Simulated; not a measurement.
# MnPt3: how settings move the results, part 2 of 4

The task, for MnPt3: sweep the SCF method.

DFT r2SCAN, scalar-relativistic, plane waves, PAW. Earlier steps stand in the parts before.

## (4) SCF method set to msr1

Contents of input.yaml:

```yaml
crystal:
  lattice:
    - [3.897, 0.0, 0.0]
    - [0.0, 3.897, 0.0]
    - [0.0, 0.0, 3.897]
  atoms:
    - { symbol: Mn, position: [0.0, 0.0, 0.0], spin: 4.44 }
    - { symbol: Pt, position: [0.0, 0.5, 0.5], spin: 0.21 }
    - { symbol: Pt, position: [0.5, 0.0, 0.5], spin: 0.21 }
    - { symbol: Pt, position: [0.5, 0.5, 0.0], spin: 0.21 }
basis:
  ecutwfc: 500
kpoints:
  mp_grid: { grid: [12, 12, 12] }
hamiltonian:
  xc: r2scan
scf:
  occupations: { method: gaussian, width: 0.1 }
  mixing: { algorithm: msr1 }
  max_iter: 120
  lower_state_search: "off"
  initial_density: { chi_scale: 0, normalization: atom }
output:
  forces: true
  stress: true
  eigenvalues: true
  populations: true
magnetization:
  spin_polarized: true
```

The run is started by

```console
> dft run input.yaml --threads 1 --pin off --max-ram 2560MiB --backend cpu --events-out ev --progress --plain --runs-dir out
```

The program printed:

```text
Warning: RAYON_NUM_THREADS=1 ignored (pool sized by the plan → 1); use --threads N
Engine: dft, x86_64-unknown-linux-gnu
Pseudopotentials: kind: paw
Pseudopotential: Mn, paw, valence charge 15, recommended cutoff 500 eV (meta_gga), Mn.paw
Pseudopotential: Pt, paw, valence charge 18, recommended cutoff 500 eV (meta_gga), Pt.paw
Functional definition: r2SCAN
  parameter k0 = 0.174
  parameter k1 = 0.065
  parameter a1 = 4.9479
  exchange = r2scan_x(k0 = k0, k1 = k1, a1 = a1)
  correlation = r2scan_c
Crystal: 4 atoms, lattice volume = 59.182 Å³
Basis set: ecut = 500 eV, 1503 PW (Γ), exchange–correlation on 120×120×120 points (64 copies of the dense FFT grid, shifted against one another)
Bands: 45, of which v1, the nominal top of the filled ones, is band 35 counted from 1 (34 counted from 0)
Symmetry: 48 space group operations
Space group: Pm-3m (ITA 221), of the structure as read, at distance tolerance 3.9e-5 Å
Magnetic group: BNS 221.92 (UNI 1594), of the structure as read, at distance tolerance 3.9e-5 Å
k-points: 84 of 1728
Non-local potential: Mn, projectors of the file, l = 0: 3, l = 1: 2, l = 2: 3, l = 3: 1
Non-local potential: Pt, projectors of the file, l = 0: 3, l = 1: 2, l = 2: 2, l = 3: 1
PAW form: soft (Blöchl's): semilocal exchange-correlation on the pseudo side does not see the compensation charge
PAW frozen core: Mn, regenerated for the run's functional (the file was generated under x = pbe(κ = 0.804, μ = 0.2195149727645171), c = pbe(β = 0.06672455060314922))
PAW frozen core: Pt, regenerated for the run's functional (the file was generated under x = pbe(κ = 0.804, μ = 0.2195149727645171), c = pbe(β = 0.06672455060314922))
PAW one-centre angular grid: Mn, 590 points (default); XC on 160 Gauss nodes
PAW one-centre angular grid: Pt, 590 points (default); XC on 160 Gauss nodes
Initial density: superposition of atomic densities (neutral atoms: chi_scale 0, normalization atom)
Starting moments: Σ|m| = 5.07 μB on 4 of 4 sites
Initial wavefunctions: pseudopotential atomic-orbital guess
Functional: x = r2scan, c = r2scan; τ floored in thin density (d = 2e-4 eV/Å³)
SCF iter   1: F=-41507.432866 eV  HF=-41517.192342 eV  |F-HF|=9.76e0  |Δ(HF+E_count)|=         —  Δρ=7.63e-2 (↑5.12e-2 ↓7.63e-2)  dr2=1.22e1  dr2_τ=1.33e-1  dr2_m=1.97e-1  M=4.468 μB ∫|m|=4.523 μB  β_m=0.30  ethr=3.10e-3  ⟨swp⟩=5.8  Hψ=25967  notcnv=0  defer=32
preconditioner: auto → Kerker (q_TF=auto, 2.799 Å⁻¹)  [metal: Δε(μ)=0.009 eV  Ē_g=9.619 eV  σ=0.100 eV  W_gap=0.05  n_scr=26 (ndim 8)  ℏωp=29.4 eV  f_vac=0.000  D(μ)=2.15/eV (n_scr^D=18)]
spin=Collinear: Kerker preconditioning applied to the charge; magnetization (m = ρ↑ − ρ↓) channel mixes plain (no charge-response kernel on spin).
SCF iter   2: F=-41515.793608 eV  HF=-41516.135868 eV  |F-HF|=3.42e-1  |Δ(HF+E_count)|=    1.06e0  Δρ=2.68e-2 (↑2.68e-2 ↓2.60e-2)  dr2=1.28e0  dr2_τ=4.58e-2  dr2_m=6.35e-2  M=4.412 μB ∫|m|=4.572 μB  β_m=0.30  ethr=3.10e-3  ⟨swp⟩=2.7  Hψ=13440  notcnv=0  defer=590
SCF iter   3: F=-41516.235984 eV  HF=-41516.198645 eV  |F-HF|=3.73e-2  |Δ(HF+E_count)|=   6.28e-2  Δρ=1.67e-2 (↑1.54e-2 ↓1.67e-2)  dr2=3.93e-1  dr2_τ=9.99e-3  dr2_m=3.00e-2  M=4.411 μB ∫|m|=4.621 μB  β_m=0.30  ethr=1.86e-3  ⟨swp⟩=2.0  Hψ=9414  notcnv=0  defer=586
SCF iter   4: F=-41516.395084 eV  HF=-41516.299223 eV  |F-HF|=9.59e-2  |Δ(HF+E_count)|=   1.01e-1  Δρ=9.28e-3 (↑5.21e-3 ↓9.28e-3)  dr2=3.15e-2  dr2_τ=6.24e-3  dr2_m=1.86e-2  M=4.457 μB ∫|m|=4.693 μB  β_m=0.30  ethr=5.70e-4  ⟨swp⟩=2.0  Hψ=12099  notcnv=0  defer=586
SCF iter   5: F=-41516.409566 eV  HF=-41516.365038 eV  |F-HF|=4.45e-2  |Δ(HF+E_count)|=   6.58e-2  Δρ=5.46e-3 (↑4.15e-3 ↓5.46e-3)  dr2=9.52e-3  dr2_τ=8.28e-4  dr2_m=1.00e-2  M=4.450 μB ∫|m|=4.723 μB  β_m=0.30  ethr=4.57e-5  ⟨swp⟩=2.1  Hψ=13725  notcnv=0  defer=585
SCF iter   6: F=-41516.417563 eV  HF=-41516.390465 eV  |F-HF|=2.71e-2  |Δ(HF+E_count)|=   2.54e-2  Δρ=3.71e-3 (↑3.71e-3 ↓3.48e-3)  dr2=5.14e-4  dr2_τ=3.10e-4  dr2_m=6.63e-3  M=4.461 μB ∫|m|=4.757 μB  β_m=0.30  ethr=1.38e-5  ⟨swp⟩=2.0  Hψ=14085  notcnv=0  defer=582
SCF iter   7: F=-41516.419486 eV  HF=-41516.405671 eV  |F-HF|=1.38e-2  |Δ(HF+E_count)|=   1.52e-2  Δρ=2.90e-3 (↑2.46e-3 ↓2.90e-3)  dr2=1.03e-3  dr2_τ=1.78e-4  dr2_m=3.71e-3  M=4.462 μB ∫|m|=4.778 μB  β_m=0.30  ethr=7.45e-7  ⟨swp⟩=2.1  Hψ=14216  notcnv=0  defer=578
SCF iter   8: F=-41516.421531 eV  HF=-41516.413037 eV  |F-HF|=8.49e-3  |Δ(HF+E_count)|=   7.37e-3  Δρ=2.14e-3 (↑2.14e-3 ↓2.12e-3)  dr2=2.60e-5  dr2_τ=9.46e-5  dr2_m=2.45e-3  M=4.472 μB ∫|m|=4.802 μB  β_m=0.30  ethr=7.45e-7  ⟨swp⟩=2.0  Hψ=13419  notcnv=0  defer=578
Mixer restart at iter 8: flushing history
spin-set hold released at iteration 8 (site moments contracting): the magnetisation degrees of freedom join the quasi-Newton model from the next iteration; the mixer history was flushed
SCF iter   9: F=-41516.422487 eV  HF=-41516.417532 eV  |F-HF|=4.95e-3  |Δ(HF+E_count)|=   4.49e-3  Δρ=1.71e-3 (↑1.67e-3 ↓1.71e-3)  dr2=3.42e-5  dr2_τ=5.17e-5  dr2_m=1.54e-3  M=4.479 μB ∫|m|=4.821 μB  β_m=0.65  ethr=3.76e-8  ⟨swp⟩=2.6  Hψ=14685  notcnv=0  defer=578
SCF iter  10: F=-41516.424180 eV  HF=-41516.424001 eV  |F-HF|=1.79e-4  |Δ(HF+E_count)|=   6.47e-3  Δρ=6.37e-4 (↑6.37e-4 ↓6.36e-4)  dr2=1.63e-5  dr2_τ=9.53e-6  dr2_m=2.12e-4  M=4.509 μB ∫|m|=4.890 μB  β_m=0.82  ethr=3.76e-8  ⟨swp⟩=3.1  Hψ=18647  notcnv=0  defer=578
SCF iter  11: F=-41516.424277 eV  HF=-41516.424333 eV  |F-HF|=5.63e-5  |Δ(HF+E_count)|=   3.32e-4  Δρ=4.85e-4 (↑4.85e-4 ↓3.47e-4)  dr2=9.92e-5  dr2_τ=5.43e-6  dr2_m=7.47e-5  M=4.526 μB ∫|m|=4.914 μB  β_m=0.91  ethr=2.36e-8  ⟨swp⟩=2.6  Hψ=13698  notcnv=0  defer=578
SCF iter  12: F=-41516.424390 eV  HF=-41516.424452 eV  |F-HF|=6.17e-5  |Δ(HF+E_count)|=   1.18e-4  Δρ=2.48e-4 (↑1.47e-4 ↓2.48e-4)  dr2=7.27e-5  dr2_τ=1.27e-6  dr2_m=9.55e-6  M=4.544 μB ∫|m|=4.938 μB  β_m=0.96  ethr=2.36e-8  ⟨swp⟩=2.4  Hψ=13325  notcnv=0  defer=578
SCF iter  13: F=-41516.424455 eV  HF=-41516.424455 eV  |F-HF|=1.64e-7  |Δ(HF+E_count)|=   3.62e-6  Δρ=7.14e-5 (↑7.14e-5 ↓5.14e-5)  dr2=1.49e-6  dr2_τ=2.71e-7  dr2_m=1.71e-6  M=4.548 μB ∫|m|=4.942 μB  β_m=0.98  ethr=2.36e-8  ⟨swp⟩=2.0  Hψ=11122  notcnv=0  defer=578
SCF iter  14: F=-41516.424458 eV  HF=-41516.424458 eV  |F-HF|=4.43e-8  |Δ(HF+E_count)|=   2.63e-6  Δρ=2.82e-5 (↑2.82e-5 ↓1.87e-5)  dr2=3.40e-7  dr2_τ=1.33e-8  dr2_m=1.81e-7  M=4.551 μB ∫|m|=4.944 μB  β_m=0.99  ethr=2.16e-9  ⟨swp⟩=2.0  Hψ=12765  notcnv=0  defer=578
SCF iter  15: F=-41516.424458 eV  HF=-41516.424458 eV  |F-HF|=6.26e-9  |Δ(HF+E_count)|=   1.98e-7  Δρ=5.94e-6 (↑5.05e-6 ↓5.94e-6)  dr2=3.26e-8  dr2_τ=5.66e-10  dr2_m=1.13e-8  M=4.552 μB ∫|m|=4.945 μB  ethr=1.45e-10  ⟨swp⟩=9.9  Hψ=35651  notcnv=0
SCF 1 converged in 15 iterations: F = -41516.424458 eV  dr2 = 3.26e-8
SCF converged after 15 iterations
Magnetization: 4.5516 μB (36.7758 up, 32.2242 down)
Absolute magnetization: 4.9487 μB (∫|ρ↑−ρ↓|, with the PAW one-centre terms)
Spin contamination: 0.2745 ħ² per cell (⟨S²⟩ above its minimum at these occupations)
Per-site moments (μB) at R_I (Å): [(4.0389463817586915, 1.1366829895921402), (0.1939281584029161, 1.1366829895921402), (0.1939281584029159, 1.1366829895921402), (0.19392815840291663, 1.1366829895921402)]
Free energy (F): -41516.424458 eV
Harris-Foulkes:  -41516.424458 eV  (|F-HF|=6.26e-9)
Internal energy: -41516.409280 eV  (E = F + TS)
E sigma→0 (E₀):  -41516.416869 eV
Entropy (-TS):   -0.015178 eV (-3.795 meV/atom)
Fermi energy:    21.323267 eV
--- Per-component energies (eV) ---
  E_band       = -699.719828
  E_kinetic    = 2216.666021
  E_local      = -6265.674689  (includes V_loc(G=0)·N_el)
  E_nonlocal   = 854.931098
  E_hartree    = 2404.706943
  E_xc         = -860.868313
  E_vxc        = -1175.749058  (∫ρ·V_xc dr)
  E_paw        = -29754.861480  (= ΣΔE_a)
  E_vpaw       = -1215.521696  (= ΣTr[D̂ρ^β])
  E_aug_tail   = 0.000481  (compensation charges beyond the density's cutoff)
  E_vtau       = 76.208959  (kinetic-family band-sum trace: ∫τ·v_τ [+ j·A + Jᵃ·Aᵃ] dr)
  E_ewald      = -10110.331814
  E_core_change = -0.977526  (= ΣΔE_core)
  E_smearing   = -0.015178  (= −TS)
  E_closure    = 0.000000  (closes the sum)
  Σ components = -41516.424458   (vs F -41516.424458, Δ=0.00e0)
--- Forces (eV/Å), atoms counted from 1 ---
  atom   1  Mn    -0.00000000     0.00000000     0.00000000
  atom   2  Pt     0.00000000     0.00000000     0.00000000
  atom   3  Pt     0.00000000    -0.00000000     0.00000000
  atom   4  Pt     0.00000000     0.00000000     0.00000000
  max |Σ_I F_I| component: 2.60e-28 eV/Å
--- Stress (GPa, compression-positive) ---
        2.124940       0.000000       0.000000
        0.000000       2.124940       0.000000
        0.000000       0.000000       2.124940
  P = ⅓ Tr σ = 2.1249 GPa (21.249 kbar)
--- Band table (eV; the first three rows and the last of 168) ---
  k-point 0 ↑: bands = ["-79.2538", "-79.2123", "-79.2123", "-63.4374", "-33.0828", "-33.0828", "-33.0828", "-32.8194", "-32.8194", "-32.8194", "-32.7146", "-32.7146", "-32.7146", "-30.9072", "-30.9072", "-30.9072", "11.2838", "14.1037", "14.6260", "14.6260", "14.8438", "14.8438", "14.8438", "17.6480", "17.6480", "17.6480", "19.3004", "19.3004", "20.6681", "20.6681", "20.7376", "20.7376", "20.7376", "21.3419", "21.8641", "21.8641", "21.8641", "23.2582", "23.2582", "23.2582", "30.1140", "30.1140", "31.9357", "32.9426", "32.9426"]
  k-point 1 ↑: bands = ["-79.2532", "-79.2130", "-79.2123", "-63.4374", "-33.0792", "-33.0792", "-33.0768", "-32.8204", "-32.8204", "-32.8197", "-32.7209", "-32.7171", "-32.7171", "-30.9079", "-30.9075", "-30.9075", "11.3784", "14.1649", "14.6573", "14.6991", "14.8789", "14.8996", "14.8996", "17.5950", "17.6879", "17.6879", "19.2513", "19.3167", "20.5040", "20.5040", "20.5748", "20.6399", "20.7351", "21.2592", "21.4848", "21.4848", "21.8644", "22.7910", "23.8242", "23.8242", "30.0638", "30.3131", "32.0664", "32.9965", "32.9965"]
  k-point 2 ↑: bands = ["-79.2514", "-79.2148", "-79.2123", "-63.4374", "-33.0690", "-33.0690", "-33.0590", "-32.8236", "-32.8236", "-32.8204", "-32.7393", "-32.7237", "-32.7237", "-30.9098", "-30.9083", "-30.9083", "11.6573", "14.3391", "14.7433", "14.9113", "14.9820", "15.0659", "15.0659", "17.4433", "17.8073", "17.8073", "19.1102", "19.3632", "19.8641", "19.8641", "20.3080", "20.5446", "20.7285", "20.9791", "20.9791", "21.0335", "21.7133", "21.8650", "24.8504", "24.8504", "29.9242", "30.2359", "32.8862", "32.8862", "33.0841"]
  k-point 83 ↓: bands = ["-79.0552", "-79.0552", "-79.0552", "-57.7554", "-33.0111", "-32.7986", "-32.7986", "-32.7986", "-32.5386", "-32.5386", "-32.4750", "-32.4750", "-32.4750", "-25.2594", "-25.2594", "-25.2594", "14.4348", "14.4348", "14.4348", "14.5229", "17.4590", "17.4590", "17.4590", "18.4331", "18.4331", "18.4331", "19.2718", "19.2718", "20.9738", "20.9738", "20.9738", "21.0438", "21.7114", "21.7114", "21.7114", "23.9366", "23.9366", "23.9366", "24.5451", "24.5451", "27.8633", "27.8633", "27.8633", "30.5749", "36.8758"]
--- Löwdin populations: 4 sites ---
  site symbol       q [e]    m [muB]
     0     Mn     14.3470     4.1214
     1     Pt     18.0030     0.1812
     2     Pt     18.0030     0.1812
     3     Pt     18.0030     0.1812
  spilling = 0.009332 (of n_electrons = 69.000000)
```

Run time: 32 s. Hardware: 1 thread of AMD EPYC 9R45 (Zen 5), shared host; peak memory 0.79 GiB.

Result: -10379.1042 eV/atom at zero smearing, pressure 2.12 GPa and no gap on the mesh. Site moments in spheres: Mn +4.04, Pt +0.19 (×3) μB; cell moment 4.55 μB.

[end of part 2 of 4]
